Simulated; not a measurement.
# Al2O3: altered inputs and their outcomes, part 2 of 3

This session on Al2O3 sets out to alter the input in ways that users do by mistake, and trace each outcome to its cause.

DFT LDA, scalar-relativistic, plane waves, PAW.

The input of step 2, to which the differences refer:

```yaml
crystal:
  lattice:
    - [1.500843248, 0.8665122532, 5.76671378]
    - [-1.500843248, 0.8665122532, 5.76671378]
    - [0.0, -1.7330245065, 5.76671378]
  atoms:
    - { symbol: Al, position: [0.80706128, 0.80706128, 0.80706128] }
    - { symbol: Al, position: [0.30673961, 0.30673961, 0.30673961] }
    - { symbol: O, position: [0.97182741, 0.97182741, 0.97182741] }
    - { symbol: O, position: [0.41787587, 0.41787587, 0.41787587] }
    - { symbol: O, position: [0.19349481, 0.19349481, 0.19349481] }
basis:
  ecutwfc: 420
kpoints:
  mp_grid: { grid: [12, 12, 12] }
hamiltonian:
  xc: lda
scf:
  occupations: { method: gaussian, width: 0.02 }
output:
  forces: true
  stress: true
  eigenvalues: true
  populations: true
  write_density: true
  write_potential: true
  elf: true
  volumetric_format: npy
```

## 4. The cure for trial 1

input.yaml reads:

```yaml
crystal:
  lattice:
    - [1.500843248, 0.8665122532, 5.76671378]
    - [-1.500843248, 0.8665122532, 5.76671378]
    - [0.0, -1.7330245065, 5.76671378]
  atoms:
    - { symbol: Al, position: [0.8148179958, 0.8293664092, 0.808082168] }
    - { symbol: Al, position: [0.3134694777, 0.2734290809, 0.3179462095] }
    - { symbol: O, position: [0.9893619534, 0.9172359114, 0.9902907656] }
    - { symbol: O, position: [0.4485264718, 0.3908686725, 0.4424316441] }
    - { symbol: O, position: [0.2448715624, 0.135162278, 0.2209889597] }
basis:
  ecutwfc: 420
kpoints:
  mp_grid: { grid: [6, 6, 6] }
hamiltonian:
  xc: lda
scf:
  occupations: { method: gaussian, width: 0.02 }
output:
  forces: true
  stress: true
  eigenvalues: true
relax:
  adjacent_minimum: "off"
  f_tol: 0.005
  max_steps: 100
  cell: { stress_tol: 0.05 }
```

The run is started by

```bash
> dft run input.yaml --threads 1 --pin off --max-ram 2560MiB --backend cpu --events-out ev --progress --plain --runs-dir out
```

Standard output:

```text
Warning: RAYON_NUM_THREADS=1 ignored (pool sized by the plan → 1); use --threads N
basis.fft_grid_basis auto: the FFT boxes are laid along the combinations [[1, 0, -1], [0, 1, -1], [0, 0, 1]] of the cell's own vectors, 3.002, 3.002 and 6.021 Å long. The dense box has 24×24×45 points. Along the cell's own vectors, as sized, it would have 45×45×45, 3.52 times as many. basis.fft_grid_basis: typed keeps the cell's own vectors: state it where this run's energies or levels are differenced outside the engine with another run's, or held beside a run that keeps those vectors.
Engine: dft, aarch64-unknown-linux-gnu
Pseudopotentials: kind: paw
Pseudopotential: Al, paw, valence charge 3, recommended cutoff 420 eV (normal), Al.paw
Pseudopotential: O, paw, valence charge 6, recommended cutoff 420 eV (normal), O.paw
Functional definition: SPW92
  exchange = slater_x
  correlation = pw_c
Crystal: 5 atoms, lattice volume = 44.998 Å³
Basis set: ecut = 420 eV, 841 PW (Γ), FFT grids on a1−a3, a2−a3, a3
Bands: 17, of which v1, the nominal top of the filled ones, is band 12 counted from 1 (11 counted from 0)
Symmetry: 1 space group operations
Space group: P1 (ITA 1), of the structure as read, at distance tolerance 3.6e-5 Å
k-points: 112 of 216 (time reversal used)
Non-local potential: Al, projectors of the file, l = 0: 2, l = 1: 2, l = 2: 1
Non-local potential: O, projectors of the file, l = 0: 2, l = 1: 2, l = 2: 1
PAW form: soft (Blöchl's): semilocal exchange-correlation on the pseudo side does not see the compensation charge
PAW frozen core: Al, regenerated for the run's functional, and the local potential with it (the file was generated under x = pbe(κ = 0.804, μ = 0.2195149727645171), c = pbe(β = 0.06672455060314922))
PAW frozen core: O, regenerated for the run's functional, and the local potential with it (the file was generated under x = pbe(κ = 0.804, μ = 0.2195149727645171), c = pbe(β = 0.06672455060314922))
PAW one-centre angular grid: Al, 110 points (default); XC on 64 Gauss nodes
PAW one-centre angular grid: O, 110 points (default); XC on 64 Gauss nodes
Initial density: superposition of atomic densities (neutral atoms: chi_scale 0, normalization atom), corrected by the library's trained network
Initial wavefunctions: pseudopotential atomic-orbital guess
Functional: x = slater, c = lda
SCF iter   1: F=—  HF=-2698.671615 eV  |F-HF|=—  |Δ(HF+E_count)|=         —  Δρ=1.52e-2  dr2=9.44e-2  ethr=1.77e-3  ⟨swp⟩=6.3  Hψ=11430  notcnv=0
preconditioner: auto → none  [insulator: Δε(μ)=4.090 eV  Ē_g=16.302 eV  σ=0.020 eV  W_gap=1.00  n_scr=10 (ndim 8)  ℏωp=27.1 eV  f_vac=0.000  D(μ)=0.00/eV (n_scr^D=0)  ε∞_Penn≈3.8]
SCF iter   2: F=—  HF=-2698.643809 eV  |F-HF|=—  |Δ(HF+E_count)|=   2.78e-2  Δρ=3.05e-3  dr2=3.03e-3  ethr=3.93e-4  ⟨swp⟩=2.9  Hψ=4390  notcnv=0  defer=112
SCF iter   3: F=—  HF=-2698.642839 eV  |F-HF|=—  |Δ(HF+E_count)|=   9.70e-4  Δρ=1.14e-3  dr2=2.96e-4  ethr=1.26e-5  ⟨swp⟩=3.0  Hψ=3163  notcnv=0  defer=112
SCF iter   4: F=—  HF=-2698.642731 eV  |F-HF|=—  |Δ(HF+E_count)|=   1.08e-4  Δρ=1.21e-4  dr2=6.69e-6  ethr=1.23e-6  ⟨swp⟩=2.0  Hψ=2882  notcnv=0  defer=112
SCF iter   5: F=—  HF=-2698.642729 eV  |F-HF|=—  |Δ(HF+E_count)|=   1.96e-6  Δρ=3.12e-5  dr2=2.17e-7  ethr=2.79e-8  ⟨swp⟩=2.0  Hψ=2805  notcnv=0  defer=112
SCF iter   6: F=-2698.642729 eV  HF=-2698.642729 eV  |F-HF|=2.73e-9  |Δ(HF+E_count)|=   5.04e-8  Δρ=6.91e-6  dr2=8.59e-9  ethr=4.17e-10  ⟨swp⟩=8.4  Hψ=9680  notcnv=0
SCF 1 converged in 6 iterations: F = -2698.642729 eV  dr2 = 8.59e-9
relax step   1: F+E_penalty+E_count = -2698.64272908 eV  Δ(F+E_penalty+E_count) = +0.000e0 eV  max|allowed force component| = 2.638e0 eV/Å  Δτ_max = 0.0000 Å  P = +4.133 GPa  Ω = 44.998 Å³  (6 SCF iters, dr2 threshold 1.00e-7 eV, accepted)
Crystal: 5 atoms, lattice volume = 44.250 Å³
Basis set: ecut = 420 eV, 825 PW (Γ), FFT grids on a1−a3, a2−a3, a3
Initial density: handed on by an earlier stage of this run
Initial wavefunctions: those handed on with the density
iter 1 solved again at ethr=4.79e-4 eV; its pass at ethr=3.10e-3 eV (dr2=1.15e-1 eV) is discarded
SCF iter   1: F=—  HF=-2699.159367 eV  |F-HF|=—  |Δ(HF+E_count)|=         —  Δρ=1.70e-2  dr2=1.17e-1  ethr=4.79e-4  ⟨swp⟩=1.0  Hψ=12063  notcnv=0
preconditioner: auto → none  [insulator: Δε(μ)=4.344 eV  Ē_g=16.625 eV  σ=0.020 eV  W_gap=1.00  n_scr=10 (ndim 8)  ℏωp=27.3 eV  f_vac=0.000  D(μ)=0.00/eV (n_scr^D=0)  ε∞_Penn≈3.7]
SCF iter   2: F=—  HF=-2699.121002 eV  |F-HF|=—  |Δ(HF+E_count)|=   3.84e-2  Δρ=5.42e-3  dr2=7.17e-3  ethr=4.79e-4  ⟨swp⟩=2.2  Hψ=3264  notcnv=0
SCF iter   3: F=—  HF=-2699.119190 eV  |F-HF|=—  |Δ(HF+E_count)|=   1.81e-3  Δρ=1.63e-3  dr2=3.94e-4  ethr=2.99e-5  ⟨swp⟩=3.0  Hψ=3724  notcnv=0  defer=36
SCF iter   4: F=—  HF=-2699.119162 eV  |F-HF|=—  |Δ(HF+E_count)|=   2.76e-5  Δρ=1.92e-4  dr2=9.88e-6  ethr=1.64e-6  ⟨swp⟩=2.2  Hψ=2882  notcnv=0  defer=36
SCF iter   5: F=—  HF=-2699.119160 eV  |F-HF|=—  |Δ(HF+E_count)|=   2.41e-6  Δρ=4.72e-5  dr2=5.62e-7  ethr=4.12e-8  ⟨swp⟩=2.0  Hψ=2985  notcnv=0  defer=36
SCF iter   6: F=-2699.119160 eV  HF=-2699.119160 eV  |F-HF|=7.12e-9  |Δ(HF+E_count)|=   1.54e-7  Δρ=9.30e-6  dr2=1.68e-8  ethr=2.08e-9  ⟨swp⟩=6.0  Hψ=8604  notcnv=0
SCF 2 converged in 6 iterations: F = -2699.119160 eV  dr2 = 1.68e-8
relax step   2: F+E_penalty+E_count = -2699.11915954 eV  Δ(F+E_penalty+E_count) = -4.764e-1 eV  max|allowed force component| = 1.710e0 eV/Å  Δτ_max = 0.1228 Å  P = +2.808 GPa  Ω = 44.250 Å³  energy of the carried Pulay correction = +5.109e-3 eV  (6 SCF iters, dr2 threshold 5.00e-7 eV, accepted)
Crystal: 5 atoms, lattice volume = 44.007 Å³
Basis set: ecut = 420 eV, 823 PW (Γ), FFT grids on a1−a3, a2−a3, a3
iter 1 solved again at ethr=4.29e-4 eV; its pass at ethr=3.10e-3 eV (dr2=1.03e-1 eV) is discarded
SCF iter   1: F=—  HF=-2699.379561 eV  |F-HF|=—  |Δ(HF+E_count)|=         —  Δρ=1.70e-2  dr2=1.04e-1  ethr=4.29e-4  ⟨swp⟩=1.0  Hψ=12174  notcnv=0
preconditioner: auto → none  [insulator: Δε(μ)=4.420 eV  Ē_g=16.785 eV  σ=0.020 eV  W_gap=1.00  n_scr=6 (ndim 8)  ℏωp=27.4 eV  f_vac=0.000  D(μ)=0.00/eV (n_scr^D=0)  ε∞_Penn≈3.7]
SCF iter   2: F=—  HF=-2699.342962 eV  |F-HF|=—  |Δ(HF+E_count)|=   3.66e-2  Δρ=5.44e-3  dr2=8.04e-3  ethr=4.29e-4  ⟨swp⟩=2.9  Hψ=3517  notcnv=0
SCF iter   3: F=—  HF=-2699.340538 eV  |F-HF|=—  |Δ(HF+E_count)|=   2.42e-3  Δρ=1.41e-3  dr2=3.69e-4  ethr=3.35e-5  ⟨swp⟩=3.0  Hψ=3579  notcnv=0
SCF iter   4: F=—  HF=-2699.340494 eV  |F-HF|=—  |Δ(HF+E_count)|=   4.33e-5  Δρ=2.70e-4  dr2=1.75e-5  ethr=1.54e-6  ⟨swp⟩=2.4  Hψ=3256  notcnv=0
SCF iter   5: F=—  HF=-2699.340491 eV  |F-HF|=—  |Δ(HF+E_count)|=   3.62e-6  Δρ=4.87e-5  dr2=5.37e-7  ethr=7.30e-8  ⟨swp⟩=2.0  Hψ=2911  notcnv=0
SCF iter   6: F=-2699.340491 eV  HF=-2699.340491 eV  |F-HF|=1.91e-8  |Δ(HF+E_count)|=   9.08e-8  Δρ=1.25e-5  dr2=3.40e-8  ethr=2.08e-9  ⟨swp⟩=5.0  Hψ=8369  notcnv=0
SCF 3 converged in 6 iterations: F = -2699.340491 eV  dr2 = 3.40e-8
relax step   3: F+E_penalty+E_count = -2699.34049062 eV  Δ(F+E_penalty+E_count) = -2.213e-1 eV  max|allowed force component| = 3.392e-1 eV/Å  Δτ_max = 0.1249 Å  P = +1.835 GPa  Ω = 44.007 Å³  energy of the carried Pulay correction = +6.784e-3 eV  (6 SCF iters, dr2 threshold 5.00e-7 eV, accepted)
[... 12 lines left out ...]
relax step   4: F+E_penalty+E_count = -2699.35476326 eV  Δ(F+E_penalty+E_count) = -1.427e-2 eV  max|allowed force component| = 1.111e-1 eV/Å  Δτ_max = 0.0135 Å  P = +0.028 GPa  Ω = 44.238 Å³  energy of the carried Pulay correction = +5.190e-3 eV  (6 SCF iters, dr2 threshold 5.00e-7 eV, accepted)
[... 12 lines left out ...]
relax step   5: F+E_penalty+E_count = -2699.35508364 eV  Δ(F+E_penalty+E_count) = -3.204e-4 eV  max|allowed force component| = 7.338e-3 eV/Å  Δτ_max = 0.0043 Å  P = +0.005 GPa  Ω = 44.241 Å³  energy of the carried Pulay correction = +5.170e-3 eV  (6 SCF iters, dr2 threshold 5.00e-7 eV, accepted)
[... 11 lines left out ...]
relax step   6: F+E_penalty+E_count = -2699.35508020 eV  Δ(F+E_penalty+E_count) = +3.437e-6 eV  max|allowed force component| = 4.680e-4 eV/Å  Δτ_max = 0.0003 Å  P = +0.004 GPa  Ω = 44.242 Å³  energy of the carried Pulay correction = +5.164e-3 eV  (6 SCF iters, dr2 threshold 3.37e-9 eV, accepted)
[... 11 lines left out ...]
relax step   7: F+E_penalty+E_count = -2699.34966363 eV  Δ(F+E_penalty+E_count) = +5.417e-3 eV  max|allowed force component| = 6.611e-4 eV/Å  Δτ_max = 0.0000 Å  P = -0.146 GPa  Ω = 44.242 Å³  stress off target by 1.61e-1 GPa  SCF on the basis re-selected at this cell (its energy is not comparable with the rows above)  (6 SCF iters)
[... 14 lines left out ...]
relax step   8: F+E_penalty+E_count = -2699.34983139 eV  Δ(F+E_penalty+E_count) = -1.678e-4 eV  max|allowed force component| = 5.645e-4 eV/Å  Δτ_max = 0.0001 Å  P = -0.024 GPa  Ω = 44.220 Å³  energy of the carried Pulay correction = +1.560e-4 eV  (6 SCF iters, dr2 threshold 6.46e-8 eV, accepted)
iter 1 solved again at ethr=1.20e-8 eV; its pass at ethr=3.10e-3 eV (dr2=2.87e-6 eV) is discarded
SCF iter   1: F=—  HF=-2699.349619 eV  |F-HF|=—  |Δ(HF+E_count)|=         —  Δρ=8.43e-6  dr2=4.48e-9  ethr=1.20e-8  ⟨swp⟩=3.1  Hψ=16529  notcnv=0
preconditioner: auto → none  [insulator: Δε(μ)=4.357 eV  Ē_g=16.697 eV  σ=0.020 eV  W_gap=1.00  n_scr=10 (ndim 8)  ℏωp=27.4 eV  f_vac=0.000  D(μ)=0.00/eV (n_scr^D=0)  ε∞_Penn≈3.7]
SCF iter   2: F=—  HF=-2699.349619 eV  |F-HF|=—  |Δ(HF+E_count)|=   1.15e-8  Δρ=3.74e-6  dr2=8.09e-10  ethr=1.86e-11  ⟨swp⟩=2.0  Hψ=3013  notcnv=0
iter 3 did not close the SCF: its close was put off for the readings that it lacked (scf_convergence_deferred on its scf_iter line)
SCF iter   3: F=-2699.349619 eV  HF=-2699.349619 eV  |F-HF|=9.09e-13  |Δ(HF+E_count)|=  3.03e-10  Δρ=8.11e-7  dr2=4.27e-11  ethr=3.37e-12  ⟨swp⟩=1.3  Hψ=2140  notcnv=0
iter 4 did not close the SCF: its close was put off for the readings that it lacked (scf_convergence_deferred on its scf_iter line)
SCF iter   4: F=-2699.349619 eV  HF=-2699.349619 eV  |F-HF|=4.55e-13  |Δ(HF+E_count)|=  1.36e-11  Δρ=5.40e-8  dr2=5.17e-13  ethr=1.00e-12  ⟨swp⟩=1.0  Hψ=1904  notcnv=0
iter 5 did not close the SCF: its close was put off for the readings that it lacked (scf_convergence_deferred on its scf_iter line)
SCF iter   5: F=-2699.349619 eV  HF=-2699.349619 eV  |F-HF|=4.55e-13  |Δ(HF+E_count)|=  4.55e-13  Δρ=1.34e-8  dr2=4.35e-14  ethr=1.00e-12  ⟨swp⟩=1.0  Hψ=1904  notcnv=0
iter 6 did not close the SCF: its close was put off for the readings that it lacked (scf_convergence_deferred on its scf_iter line)
SCF iter   6: F=-2699.349619 eV  HF=-2699.349619 eV  |F-HF|=0.00e0  |Δ(HF+E_count)|=  4.55e-13  Δρ=3.83e-9  dr2=4.10e-15  ethr=1.00e-12  ⟨swp⟩=1.0  Hψ=1904  notcnv=0
SCF iter   7: F=-2699.349619 eV  HF=-2699.349619 eV  |F-HF|=9.09e-13  |Δ(HF+E_count)|=    0.00e0  Δρ=7.52e-10  dr2=1.91e-16  ethr=1.00e-12  ⟨swp⟩=1.0  Hψ=4256  notcnv=0
SCF 9 converged in 7 iterations: F = -2699.349619 eV  dr2 = 1.91e-16
relax step   9: F+E_penalty+E_count = -2699.34961888 eV  Δ(F+E_penalty+E_count) = +2.125e-4 eV  max|allowed force component| = 5.664e-4 eV/Å  Δτ_max = 0.0000 Å  P = -0.028 GPa  Ω = 44.220 Å³  stress off target by 3.34e-2 GPa  SCF on the basis re-selected at this cell (its energy is not comparable with the rows above)  (7 SCF iters)
basis re-selected at this cell: Δ(F+E_penalty+E_count) = +2.125e-4 eV, ΔP = -0.004 GPa vs the last step (what re-selecting the basis moved, of the pressure what is left beyond the Pulay correction that the steps carried, after the strain that the cell walked since its last selection, with what the two solves' SCF thresholds leave and, on support functions, any second-order correction that the steps lacked; it is no measure of the basis error at this ecutwfc). This SCF's stress stands 3.34e-2 GPa from its target on what of the cell is left free (relax.cell.stress_tol is 5.00e-2 GPa) and its largest allowed force component is 5.66e-4 eV/Å (relax.f_tol is 5.00e-3 eV/Å): within both
SCF converged after 7 iterations
Free energy (F): -2699.349619 eV
Harris-Foulkes:  -2699.349619 eV  (|F-HF|=9.09e-13)
Internal energy: -2699.349619 eV  (E = F + TS)
E sigma→0 (E₀):  -2699.349619 eV
Fermi energy:    9.919096 eV
--- Per-component energies (eV) ---
  E_band       = 16.907406
  E_kinetic    = 587.966303
  E_local      = -1025.255083  (includes V_loc(G=0)·N_el)
  E_nonlocal   = 170.103671
  E_hartree    = 375.336985
  E_xc         = -301.586183
  E_vxc        = -345.371110  (∫ρ·V_xc dr)
  E_paw        = -1330.523437  (= ΣΔE_a)
  E_vpaw       = -121.218133  (= ΣTr[D̂ρ^β])
  E_aug_tail   = 0.007788  (compensation charges beyond the density's cutoff)
  E_ewald      = -1175.801860
  E_core_change = 0.402198  (= ΣΔE_core)
  E_smearing   = -0.000000  (= −TS)
  E_closure    = -0.000000  (closes the sum)
  Σ components = -2699.349619   (vs F -2699.349619, Δ=0.00e0)
--- Forces (eV/Å), atoms counted from 1 ---
  atom   1  Al    -0.00002840    -0.00001755    -0.00037777
  atom   2  Al    -0.00011441     0.00011222     0.00043458
  atom   3  O      0.00012700    -0.00012416     0.00016255
  atom   4  O     -0.00004143     0.00004290    -0.00055945
  atom   5  O      0.00006007    -0.00001658     0.00037462
  max |Σ_I F_I| component: 3.45e-5 eV/Å
--- Stress (GPa, compression-positive) ---
       -0.024528      -0.000275       0.000160
       -0.000275      -0.025425      -0.000175
        0.000160      -0.000175      -0.033374
  P = ⅓ Tr σ = -0.0278 GPa (-0.278 kbar)
--- Band table (eV; the first three rows and the last of 112) ---
  k-point 0: bands = ["-11.9852", "-10.1471", "-8.9879", "2.6050", "3.1865", "3.8045", "3.8046", "5.7330", "5.7330", "6.6645", "6.6645", "7.7405", "12.0977", "15.3527", "15.5625", "20.0862", "20.0864"]
  k-point 1: bands = ["-11.6873", "-9.9895", "-8.8712", "1.9364", "2.8900", "3.6362", "3.7704", "5.1894", "5.4259", "5.9803", "6.6729", "7.3813", "13.3754", "15.8687", "16.3459", "19.2996", "19.9228"]
  k-point 2: bands = ["-10.9755", "-9.6152", "-8.7379", "0.7404", "2.1399", "3.0441", "3.3298", "4.4786", "4.9274", "5.7641", "6.6023", "6.8424", "14.5379", "15.8775", "17.2406", "19.1900", "19.8218"]
  k-point 111: bands = ["-11.6857", "-10.8812", "-8.4689", "1.5055", "3.7871", "3.7873", "5.5344", "5.8134", "5.8135", "5.9420", "6.5981", "6.5982", "13.5205", "14.2704", "15.2886", "20.0128", "20.0131"]
--- Relaxed structure (7 steps of the walk, 7 accepted, 2 SCFs on fresh bases) ---
  F+E_penalty+E_count = -2699.34961888 eV   max|allowed force component| = 5.664e-4 eV/Å   (the final SCF, on the basis selected at the relaxed cell)
  cell:  # Å, volume = 44.2203 Å³
    - [1.4941313014102646, 0.8626590107840607, 5.718060994803386]
    - [-1.4941317005332104, 0.8626458058681329, 5.718063082863049]
    - [-1.1635354121137029e-5, -1.725286469166192, 5.718059281906429]
  atoms:
    - { symbol: Al, position: [0.8298331706151681, 0.7768325121660344, 0.8235703661849635] }
    - { symbol: Al, position: [0.32946700777000704, 0.2764701503038147, 0.3232060353534599] }
    - { symbol: O, position: [0.9946692769656064, 0.9416802102538498, 0.9884046991825788] }
    - { symbol: O, position: [0.44070388359347207, 0.3877004588430302, 0.43444477316572894] }
    - { symbol: O, position: [0.21637412215574606, 0.16337902043327032, 0.21011387301326823] }
```

It took 92 s on 1 thread of Arm Neoverse V1, shared host; peak memory 0.37 GiB.

The steps of the relaxation:

| step | energy from step 1 (eV/cell) | largest force component (eV/Å) | pressure (GPa) | volume (Å³) |
| --- | --- | --- | --- | --- |
| 1 | 0.0000 | 2.6382 | 4.13 | 45.00 |
| 2 | -0.4764 | 1.7098 | 2.81 | 44.25 |
| 3 | -0.6978 | 0.3392 | 1.83 | 44.01 |
| 4 | -0.7120 | 0.1111 | 0.03 | 44.24 |
| 5 | -0.7124 | 0.0073 | 0.01 | 44.24 |
| 6 | -0.7124 | 0.0005 | 0.00 | 44.24 |
| 7 | -0.7069 | 0.0007 | -0.15 | 44.24 |
| 8 | -0.7071 | 0.0006 | -0.02 | 44.22 |
| 9 | -0.7069 | 0.0006 | -0.03 | 44.22 |

Step 1 is the start. Steps 7, 9 each repeat the geometry before them on a plane-wave basis chosen anew, so the energy can jump there without any move.

|  | before | after | change |
| --- | --- | --- | --- |
| a (Å) | 6.021 | 5.973 | -0.8 % |
| b (Å) | 6.021 | 5.973 | -0.8 % |
| c (Å) | 6.021 | 5.973 | -0.8 % |
| α (°) | 28.87 | 28.97 | +0.4 % |
| β (°) | 28.87 | 28.97 | +0.4 % |
| γ (°) | 28.87 | 28.97 | +0.4 % |
| volume (Å³/atom) | 9.00 | 8.84 | -1.7 % |
| shortest distance (Å) | 1.681 | 1.725 | +2.6 % |
| space group (0.01 Å) | P1 | R3m | changed |

Result: -539.8699 eV/atom at zero smearing, volume 8.84 Å³/atom and a gap of 4.36 eV on the mesh.

## 5. Trial 2

Edit input.yaml of step 2 so:

```diff
@@ -16,3 +16,3 @@
 hamiltonian:
-  xc: lda
+  xc: hse
 scf:
@@ -23,6 +23 @@
   eigenvalues: true
-  populations: true
-  write_density: true
-  write_potential: true
-  elf: true
-  volumetric_format: npy
```

The run is started by

```bash
> dft run input.yaml --threads 1 --pin off --max-ram 2560MiB --backend cpu --events-out ev --progress --plain --runs-dir out
```

Standard output:

```text
Error: YAML parse error: error: line 17 column 7: hamiltonian.xc: unknown variant `hse`, expected one of `lda`, `lda-pw`, `pw92`, `pbe`, `pbesol`, `rpbe`, `revpbe`, `blyp`, `pbe0`, `revpbe0`, `b3lyp`, `b3lyp5`, `hse06`, `wpbeh`, `hiss`, `lc_wpbe`, `cam_b3lyp`, `hf`, `r2scan`, `r2scanh`, `r2scan0`, `r2scan50`
  --> <input>:17:7
   |
15 |   mp_grid: { grid: [12, 12, 12] }
16 | hamiltonian:
17 |   xc: hse
   |       ^ hamiltonian.xc: unknown variant `hse`, expected one of `lda`, `lda-pw`, `pw92`, `pbe`, `pbesol`, `rpbe`, `revpbe`, `blyp`, `pbe0`, `revpbe0`, `b3lyp`, `b3lyp5`, `hse06`, `wpbeh`, `hiss`, `lc_wpbe`, `cam_b3lyp`, `hf`, `r2scan`, `r2scanh`, `r2scan0`, `r2scan50`
18 | scf:
19 |   occupations: { method: gaussian, width: 0.02 }
   |
```

Run time: 0.02 s. Hardware: 1 thread of Arm Neoverse V1, shared host; peak memory 0.021 GiB.

**Diagnosis.** The input was turned down. The fault is a functional's name that the program doesn't know. The name isn't in the program's list. The cure is a listed name.

(Continued in part 3 of 3.)
